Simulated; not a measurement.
# HgF2: single points about a listed cell, part 2 of 2

A set of self-consistent runs on HgF2 under moves of single atoms, random distortions, further strains and shifts, other functionals, to map its energy surface near the listed cell.

DFT PBEsol, scalar-relativistic, plane waves, PAW. The steps go on from the part before.

**8. Functional and cell changed: r2SCAN**

What differs from the listed cell: strain xx, yy, zz, yz, xz, xy = +4.3, +4.3, +4.3, +0.0, +0.0, +0.0 %.

The input, input.yaml:

```yaml
crystal:
  lattice:
    - [0.0, 2.889941, 2.889941]
    - [2.889941, 0.0, 2.889941]
    - [2.889941, 2.889941, 0.0]
  atoms:
    - { symbol: Hg, position: [0.0, 0.0, 0.0] }
    - { symbol: F, position: [0.25, 0.25, 0.25] }
    - { symbol: F, position: [0.75, 0.75, 0.75] }
basis:
  ecutwfc: 500
kpoints:
  mp_grid: { grid: [8, 8, 8] }
hamiltonian:
  xc: r2scan
scf:
  occupations: { method: gaussian, width: 0.02 }
output:
  forces: true
  stress: true
  eigenvalues: true
```

Launch:

```
> dft run input.yaml --threads 1 --pin off --max-ram 1331MiB --backend cpu --events-out ev --progress --plain --runs-dir out
```

What it wrote, cut to the lines that bear on the results:

```text
Warning: RAYON_NUM_THREADS=1 ignored (pool sized by the plan → 1); use --threads N
[...]
Pseudopotentials: kind: paw
Pseudopotential: Hg, paw, valence charge 20, recommended cutoff 500 eV (meta_gga), Hg.paw
Pseudopotential: F, paw, valence charge 7, recommended cutoff 500 eV (meta_gga), F.paw
Functional definition: r2SCAN
[...]
Crystal: 3 atoms, lattice volume = 48.272 Å³
Basis set: ecut = 500 eV, 1243 PW (Γ), exchange–correlation on 120×120×120 points (64 copies of the dense FFT grid, shifted against one another)
Bands: 21, of which v1, the nominal top of the filled ones, is band 17 counted from 1 (16 counted from 0)
Symmetry: 48 space group operations
Space group: Fm-3m (ITA 225), of the structure as read, at distance tolerance 3.6e-5 Å
k-points: 29 of 512
[...]
SCF iter   1: F=—  HF=-15446.169716 eV  |F-HF|=—  |Δ(HF+E_count)|=         —  Δρ=1.25e-2  dr2=5.89e-2  dr2_τ=1.13e-1  ethr=1.77e-3  ⟨swp⟩=5.0  Hψ=2635  notcnv=0
[...]
SCF iter   7: F=-15446.185061 eV  HF=-15446.185061 eV  |F-HF|=1.13e-9  |Δ(HF+E_count)|=   1.77e-8  Δρ=2.87e-6  dr2=3.00e-9  dr2_τ=1.75e-10  ethr=2.94e-10  ⟨swp⟩=5.0  Hψ=2330  notcnv=0
[...]
SCF converged after 7 iterations
Free energy (F): -15446.185061 eV
[...]
E sigma→0 (E₀):  -15446.185061 eV
Fermi energy:    5.039025 eV
[...]
--- Forces (eV/Å), atoms counted from 1 ---
  atom   1  Hg    -0.00000000     0.00000000     0.00000000
  atom   2  F      0.00000000     0.00000000     0.00000000
  atom   3  F      0.00000000    -0.00000000    -0.00000000
[...]
--- Stress (GPa, compression-positive) ---
       -9.571153       0.000000      -0.000000
        0.000000      -9.571153       0.000000
       -0.000000      -0.000000      -9.571153
  P = ⅓ Tr σ = -9.5712 GPa (-95.712 kbar)
--- Band table (eV; the first three rows and the last of 29) ---
  k-point 0: bands = ["-108.9938", "-56.9204", "-56.9204", "-56.9204", "-17.0450", "-16.4276", "-0.1219", "-0.1219", "-0.1219", "1.1190", "1.1190", "3.4109", "3.4109", "3.4109", "4.2656", "4.2656", "4.2656", "5.7287", "16.6690", "16.6690", "16.6690"]
[...]
```

It took 9.1 s on 1 thread of an x86-64 CPU, shared host; peak memory 0.45 GiB.

**9. Variant: mp_grid.grid [5, 5, 5], xc revpbe, ecutwfc left out**

Edit input.yaml of step 8 so:

```diff
@@ -9,8 +9,6 @@
     - { symbol: F, position: [0.75, 0.75, 0.75] }
-basis:
-  ecutwfc: 500
 kpoints:
-  mp_grid: { grid: [8, 8, 8] }
+  mp_grid: { grid: [5, 5, 5] }
 hamiltonian:
-  xc: r2scan
+  xc: revpbe
 scf:
@@ -19,3 +17,3 @@
   forces: true
+  eigenvalues: true
   stress: true
-  eigenvalues: true
```

Launch:

```
> dft run input.yaml --threads 1 --pin off --max-ram 1331MiB --backend cpu --events-out ev --progress --plain --runs-dir out
```

What it wrote, cut to the lines that bear on the results:

```text
Warning: RAYON_NUM_THREADS=1 ignored (pool sized by the plan → 1); use --threads N
[...]
[... 3 set-up lines as earlier in the session ...]
Functional definition: revPBE
[...]
Crystal: 3 atoms, lattice volume = 48.272 Å³
Basis set: ecut = 420 eV, 941 PW (Γ), exchange–correlation on 60×60×60 points (8 copies of the dense FFT grid, shifted against one another)
Bands: 21, of which v1, the nominal top of the filled ones, is band 17 counted from 1 (16 counted from 0)
[... 2 set-up lines as earlier in the session ...]
k-points: 10 of 125
[...]
SCF iter   1: F=—  HF=-15442.167939 eV  |F-HF|=—  |Δ(HF+E_count)|=         —  Δρ=4.17e-3  dr2=7.61e-3  ethr=1.77e-3  ⟨swp⟩=5.1  Hψ=885  notcnv=0
[...]
SCF iter   6: F=-15442.168106 eV  HF=-15442.168106 eV  |F-HF|=8.47e-9  |Δ(HF+E_count)|=   5.76e-7  Δρ=3.67e-6  dr2=3.64e-9  ethr=2.94e-10  ⟨swp⟩=5.0  Hψ=850  notcnv=0
[...]
SCF converged after 6 iterations
Free energy (F): -15442.168106 eV
[...]
E sigma→0 (E₀):  -15442.168106 eV
Fermi energy:    5.467118 eV
[...]
--- Forces (eV/Å), atoms counted from 1 ---
  atom   1  Hg    -0.00000000     0.00000000    -0.00000000
  atom   2  F     -0.00000000    -0.00000000     0.00000000
  atom   3  F     -0.00000000    -0.00000000    -0.00000000
[...]
--- Stress (GPa, compression-positive) ---
       -2.316882       0.000000       0.000000
       -0.000000      -2.316882      -0.000000
        0.000000       0.000000      -2.316882
  P = ⅓ Tr σ = -2.3169 GPa (-23.169 kbar)
--- Band table (eV; the first three rows and the last of 10) ---
  k-point 0: bands = ["-106.1846", "-54.7401", "-54.7401", "-54.7401", "-15.3202", "-14.6886", "0.5853", "0.5853", "0.5853", "1.8024", "1.8024", "4.0931", "4.0931", "4.0931", "4.9339", "4.9339", "4.9339", "5.9601", "16.6711", "16.6711", "16.6711"]
[...]
```

Run time: 2.4 s. Hardware: 1 thread of an x86-64 CPU, shared host; peak memory 0.3 GiB.

| run | ending | energy change | pressure (GPa) | gap (eV) | force (eV/Å) | cycles | time |
| --- | --- | --- | --- | --- | --- | --- | --- |
| step 8 | converged | - | -9.6 | 1.38 | 0.00 | 7 | 9.1 s |
| variant | converged | not comparable | -2.3 | 0.99 | 0.00 | 6 | 2.4 s |

Total energies don't compare across a change of functional; the pressure goes from -9.6 to -2.3 GPa and the gap on the mesh goes from 1.38 to 0.99 eV. The k-point mesh and cutoff changed too. Cost: 6 SCF cycles against 7, 2.4 s against 9.1 s.

**10. A random distortion, cell strained**

Against the listed cell: strain xx, yy, zz, yz, xz, xy = +2.6, +3.3, +2.5, -0.1, +0.2, +0.1 %; atoms moved by 0.03 Å root mean square, at most 0.04 Å.

The input, input.yaml:

```yaml
crystal:
  lattice:
    - [0.0086978, 2.8582522, 2.8367016]
    - [2.8473107, -0.0003601, 2.8457595]
    - [2.8438759, 2.8638753, 0.0030747]
  atoms:
    - { symbol: Hg, position: [-0.0061064982, -0.0014350181, 0.0113483755] }
    - { symbol: F, position: [0.2573357401, 0.2463754513, 0.2453068592] }
    - { symbol: F, position: [0.7487743682, 0.7550559567, 0.7433447653] }
basis:
  ecutwfc: 420
kpoints:
  mp_grid: { grid: [8, 8, 8] }
hamiltonian:
  xc: pbesol
scf:
  occupations: { method: gaussian, width: 0.02 }
output:
  forces: true
  stress: true
  eigenvalues: true
```

Launch:

```
> dft run input.yaml --threads 1 --pin off --max-ram 1331MiB --backend cpu --events-out ev --progress --plain --runs-dir out
```

What it wrote, cut to the lines that bear on the results:

```text
Warning: RAYON_NUM_THREADS=1 ignored (pool sized by the plan → 1); use --threads N
[...]
[... 4 set-up lines as earlier in the session ...]
[...]
Crystal: 3 atoms, lattice volume = 46.170 Å³
Basis set: ecut = 420 eV, 909 PW (Γ), exchange–correlation on 54×54×54 points (8 copies of the dense FFT grid, shifted against one another)
Bands: 21, of which v1, the nominal top of the filled ones, is band 17 counted from 1 (16 counted from 0)
Symmetry: 1 space group operations
Space group: P1 (ITA 1), of the structure as read, at distance tolerance 3.6e-5 Å
k-points: 260 of 512 (time reversal used)
[...]
SCF iter   1: F=—  HF=-15267.456182 eV  |F-HF|=—  |Δ(HF+E_count)|=         —  Δρ=1.69e-2  dr2=9.02e-2  ethr=1.77e-3  ⟨swp⟩=5.1  Hψ=23238  notcnv=0
[...]
SCF iter   7: F=-15267.433578 eV  HF=-15267.433578 eV  |F-HF|=1.00e-8  |Δ(HF+E_count)|=   5.24e-8  Δρ=6.06e-6  dr2=5.58e-9  ethr=2.94e-10  ⟨swp⟩=2.9  Hψ=19358  notcnv=0
[...]
SCF converged after 7 iterations
Free energy (F): -15267.433578 eV
[...]
E sigma→0 (E₀):  -15267.433578 eV
Fermi energy:    5.811957 eV
[...]
--- Forces (eV/Å), atoms counted from 1 ---
  atom   1  Hg    -0.09454046    -0.04214355     0.07390819
  atom   2  F      0.06559073    -0.01796246    -0.02775835
  atom   3  F      0.02896434     0.06011285    -0.04616099
[...]
--- Stress (GPa, compression-positive) ---
       -6.549097       0.062886       0.106125
        0.062886      -7.036595      -0.133585
        0.106125      -0.133585      -6.506903
  P = ⅓ Tr σ = -6.6975 GPa (-66.975 kbar)
--- Band table (eV; the first three rows and the last of 260) ---
  k-point 0: bands = ["-105.8104", "-54.2761", "-54.2745", "-54.2733", "-15.0136", "-14.2616", "0.7223", "0.7552", "0.7916", "2.2480", "2.2525", "4.2606", "4.2924", "4.3474", "5.3515", "5.3910", "5.4264", "6.1975", "16.8394", "16.9200", "16.9970"]
[...]
```

Run time: 48 s. Hardware: 1 thread of an x86-64 CPU, shared host; peak memory 0.52 GiB.

**11. Results**

What follows sums up all 2 parts.

```
step                                  case  energy (meV/atom)  pressure (GPa)  largest force (eV/Å)  gap on the mesh (eV)
   2  a distortion that keeps the symmetry               +0.0            -9.7                  0.00                  0.72
   4            a change within a subgroup              -64.3             3.0                  0.00                  0.77
   7                        one atom moved              -69.1             0.0                  0.13                  0.76
   8   functional and cell changed: r2SCAN                n/a            -9.6                  0.00                  1.38
  10    a random distortion, cell strained              -39.9            -6.7                  0.13                  0.77
```

Energies are counted from step 2, with the smearing taken to zero. Other atoms or functionals have another zero of energy (n/a). 

What this shows: Among the distorted cells of the listed formula and level the largest force, 0.13 eV/Å, acts on F3 in step 7. The pressure is 3.0 GPa in the smallest cell and -9.7 GPa in the largest; between them shape and moved atoms count too. Among the distorted cells of the listed formula and level the gap runs from 0.72 eV to 0.77 eV. Spin-orbit coupling is left out, which matters for the bands of Hg.

These are semilocal Kohn-Sham gaps, which aren't the measured quantity. Such gaps usually fall short of the measured ones; spin-orbit coupling, left out here, narrows gaps with Hg, so the two errors partly cancel.
